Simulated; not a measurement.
**CH7BO4: reading failed and doubtful runs**

Aim: try 3 inputs for CH7BO4 as typed, read how each ends, and find what has to change.

Method: the settings change from run to run; program: unnamed code, Gaussian basis.

### 1 The molecule

An earlier PBE0-D4 in a triple-zeta def2 set relaxation fixed the geometry.

13 atoms, charge 0, spin multiplicity 1.

Atoms are counted from 1 here; the program's logs count them from 0.

Bond lengths: C1–O2 1.422 Å, C1–H7 1.094 Å, C1–H8 1.089 Å, C1–H9 1.094 Å, O2–H10 0.960 Å, B3–O4 1.365 Å, B3–O5 1.375 Å, B3–O6 1.366 Å, O4–H11 0.959 Å, O5–H12 0.965 Å, O6–H13 0.964 Å. Angles: O2–C1–H7 111.4°, O2–C1–H8 106.8°, O2–C1–H9 111.4°, H7–C1–H8 108.8°, H7–C1–H9 109.6°, H8–C1–H9 108.7°, C1–O2–H10 109.5°, O4–B3–O5 118.9°, O4–B3–O6 117.3°, O5–B3–O6 123.7°, B3–O4–H11 111.0°, B3–O5–H12 112.0°, B3–O6–H13 111.6°.

### 2 Attempt 1

in.yaml reads:

```yaml
crystal:
  periodic: [false, false, false]
  atoms:
    - {symbol: C, position_ang: [0.871618, -0.625239, 0.568209]}
    - {symbol: O, position_ang: [0.738220, 0.050281, 0.352932]}
    - {symbol: B, position_ang: [-1.025348, 0.479444, -0.733617]}
    - {symbol: O, position_ang: [-1.984426, 0.679178, -1.068184]}
    - {symbol: O, position_ang: [-0.155968, 0.173931, -1.209036]}
    - {symbol: O, position_ang: [-1.196355, 0.589462, 0.475478]}
    - {symbol: H, position_ang: [1.292080, -1.124032, 0.609760]}
    - {symbol: H, position_ang: [0.248430, -1.184172, 0.318832]}
    - {symbol: H, position_ang: [0.870250, -0.818572, 1.289811]}
    - {symbol: H, position_ang: [1.077580, 0.457077, 0.446837]}
    - {symbol: H, position_ang: [-1.888599, 0.442539, -1.500569]}
    - {symbol: H, position_ang: [0.286172, 0.373626, -0.741403]}
    - {symbol: H, position_ang: [-0.223332, 0.468083, 0.614819]}
basis:
  gaussian: {orbitals: def2-mTZVPP}
total_charge: -1
magnetization: {spin_polarized: true, initial_magnetization: 1}
hamiltonian: {xc: {name: PBEsol}, dispersion: d3bjatm, pseudopotentials: {relativity: scalar}}
scf: {lower_state_search: light}
output: {forces: true}
```

Started as:

```sh
> dft run in.yaml --threads 4 --pin off --events-out ev --progress --plain --max-ram 11315MiB
```

The program printed, shortened:

```text
Functional definition: PBEsol
  name "PBEsol"
  cite "Perdew et al., Phys. Rev. Lett. 100, 136406 (2008) doi:10.1103/PhysRevLett.100.136406"
  cite "Perdew, Burke & Ernzerhof, Phys. Rev. Lett. 77, 3865 (1996) doi:10.1103/PhysRevLett.77.3865"
  parent pbesol
[...]
1368 factors; their error is unknown
[...]
mean field -9855.15828484 eV, -362.1703869016 hartree, gradient 2.8e-5 eV, S^2 0.750763; 1 other end points of the search recorded, 0 dependent functions left out
[...]
reference -9855.15832803 eV, -362.1703884889 hartree; 26, 25 occupied and 143, 144 virtual orbitals, 1368 factors
Total energy: -9855.24733084 eV, -362.1736592820 hartree
Relativity: scalar
Atom 0 at     0.871618    -0.625239     0.568209 Å, force    14.510770  -206.081599    54.814937 eV/Å
Atom 1 at     0.738220     0.050281     0.352932 Å, force  -106.723900   170.497630   -97.326319 eV/Å
Atom 2 at    -1.025348     0.479444    -0.733617 Å, force    -0.847862     5.209546    26.027751 eV/Å
Atom 3 at    -1.984426     0.679178    -1.068184 Å, force   -66.567518    81.763039   118.872028 eV/Å
Atom 4 at    -0.155968     0.173931    -1.209036 Å, force    -0.281201   -23.012760   -54.323629 eV/Å
Atom 5 at    -1.196355     0.589462     0.475478 Å, force     0.474355     1.599231    15.930266 eV/Å
Atom 6 at     1.292080    -1.124032     0.609760 Å, force    44.853097   -45.106323    -1.973859 eV/Å
Atom 7 at     0.248430    -1.184172     0.318832 Å, force   -12.117389   -13.704269    -4.136994 eV/Å
Atom 8 at     0.870250    -0.818572     1.289811 Å, force    -2.215812    -9.519846    38.231874 eV/Å
Atom 9 at     1.077580     0.457077     0.446837 Å, force    76.756598    98.165469    19.517724 eV/Å
Atom 10 at    -1.888599     0.442539    -1.500569 Å, force    24.986368   -75.549490  -145.407538 eV/Å
Atom 11 at     0.286172     0.373626    -0.741403 Å, force    31.278320    12.807995    25.779740 eV/Å
Atom 12 at    -0.223332     0.468083     0.614819 Å, force    -4.105825     2.931375     3.994019 eV/Å
Dipole moment:    -0.220860    -0.242194    -0.388021 e Å
```

Wall time 4.3 s (4 threads of Arm Neoverse V2, shared host).

Diagnosis: It ended without an error, which proves nothing about the input. The geometry is squeezed well below its size. The shortest distance is 0.50 Å (O4–H11), against 0.96 Å in the relaxed molecule. It also asks for charge -1 and multiplicity 2, another species or state than the molecule above. Its coordinates are also moved off the relaxed structure. Its energy is no property of the relaxed molecule. Fix: use the relaxed coordinates, and set charge and spin to those of the species named.

### 3 Attempt 2

in.yaml reads:

```yaml
crystal:
  periodic: [false, false, false]
  atoms:
    - {symbol: C, position_ang: [1.348331, -1.188950, 1.137812]}
    - {symbol: O, position_ang: [1.318765, 0.150984, 0.664079]}
    - {symbol: B, position_ang: [-1.485239, 0.770565, -0.912547]}
    - {symbol: O, position_ang: [-2.693008, 0.898993, -1.535103]}
    - {symbol: O, position_ang: [-0.391722, 0.388498, -1.654199]}
    - {symbol: O, position_ang: [-1.440872, 1.024823, 0.429038]}
    - {symbol: H, position_ang: [2.188966, -1.744712, 0.712842]}
    - {symbol: H, position_ang: [0.419100, -1.656851, 0.815224]}
    - {symbol: H, position_ang: [1.399401, -1.225585, 2.229591]}
    - {symbol: H, position_ang: [2.120822, 0.604241, 0.933743]}
    - {symbol: H, position_ang: [-2.620336, 0.699520, -2.470311]}
    - {symbol: H, position_ang: [0.406330, 0.326532, -1.115993]}
    - {symbol: H, position_ang: [-0.550138, 0.917042, 0.780623]}
basis:
  gaussian: {orbitals: cc-pVTZ-DK}
magnetization: {spin_polarized: true, initial_magnetization: 0}
hamiltonian: {xc: {name: B3LYP-D3}}
```

Launched as before.

The program printed:

```text
Error: YAML parse error: error: line 20 column 19: hamiltonian.xc: no functional is named "B3LYP-D3"; the names, which are not case-sensitive, are SVWN5, SPW92, PBE, PBE0, PBEsol, revPBE, revPBE0, RPBE, rPW86-PBE, HSE06, wPBEh, LC-wPBE, HISS, HF, BLYP, B3LYP, B3LYP5, BHLYP, CAM-B3LYP, r2SCAN, r2SCANh, r2SCAN0, r2SCAN50, B97, wB97, wB97X, wB97X-V, B97M-V, wB97M-V, B2PLYP, B2GP-PLYP, PBE0-DH, PBE-QIDH
  --> <input>:20:19
   |
18 |   gaussian: {orbitals: cc-pVTZ-DK}
19 | magnetization: {spin_polarized: true, initial_magnetization: 0}
20 | hamiltonian: {xc: {name: B3LYP-D3}}
   |                   ^ hamiltonian.xc: no functional is named "B3LYP-D3"; the names, which are not case-sensitive, are SVWN5, SPW92, PBE, PBE0, PBEsol, revPBE, revPBE0, RPBE, rPW86-PBE, HSE06, wPBEh, LC-wPBE, HISS, HF, BLYP, B3LYP, B3LYP5, BHLYP, CAM-B3LYP, r2SCAN, r2SCANh, r2SCAN0, r2SCAN50, B97, wB97, wB97X, wB97X-V, B97M-V, wB97M-V, B2PLYP, B2GP-PLYP, PBE0-DH, PBE-QIDH
```

Run time: 0.05 s. Hardware: 4 threads of Arm Neoverse V2, shared host.

What is wrong: The program refused the input. The method's name isn't one that the program takes here. To mend it, name a functional that the program knows.

### 4 Attempt 3

in.yaml reads:

```yaml
crystal:
  periodic: [false, false, false]
  atoms:
    - {symbol: C, position_ang: [1.348331, -1.188950, 1.137812]}
    - {symbol: O, position_ang: [1.318765, 0.150984, 0.664079]}
    - {symbol: B, position_ang: [-1.485239, 0.770565, -0.912547]}
    - {symbol: O, position_ang: [-2.693008, 0.898993, -1.535103]}
    - {symbol: O, position_ang: [-0.391722, 0.388498, -1.654199]}
    - {symbol: O, position_ang: [-1.440872, 1.024823, 0.429038]}
    - {symbol: H, position_ang: [2.188966, -1.744712, 0.712842]}
    - {symbol: H, position_ang: [0.419100, -1.656851, 0.815224]}
    - {symbol: H, position_ang: [1.399401, -1.225585, 2.229591]}
    - {symbol: H, position_ang: [2.120822, 0.604241, 0.933743]}
    - {symbol: H, position_ang: [-2.620336, 0.699520, -2.470311]}
    - {symbol: H, position_ang: [0.406330, 0.326532, -1.115993]}
    - {symbol: H, position_ang: [-0.550138, 0.917042, 0.780623]}
basis:
  gaussian: {orbitals: cc-pVTZ}
hamiltonian: {xc: {name: r2SCANh}, dispersion: d3bj}
kpoints: {mp_grid: {grid: [2, 2, 2]}}
output: {forces: true}
```

Same command.

The program printed:

```text
Error: invalid value for `basis.gaussian`: such a run doesn't read kpoints; remove what it names
```

It took 0.05 s on 4 threads of Arm Neoverse V2, shared host.

What is wrong: Refused before any calculation. The input holds a key that doesn't belong there. 

### 5 Summary

```tsv
attempt	level	ended	cause	time
1	PBEsol/def2-mTZVPP	converged	the geometry is squeezed well below its size	4.3 s
2	B3LYP-D3/cc-pVTZ-DK	refused	the method's name isn't one that the program takes here	0.05 s
3	r2SCANh/cc-pVTZ	refused	the input holds a key that doesn't belong there	0.05 s
```

**Reading.** 1 converged, 2 refused. A refusal costs next to no computing time. The dangerous case is the input that converges on a wrong geometry, charge, spin, basis or grid: often only a look at the input shows it.
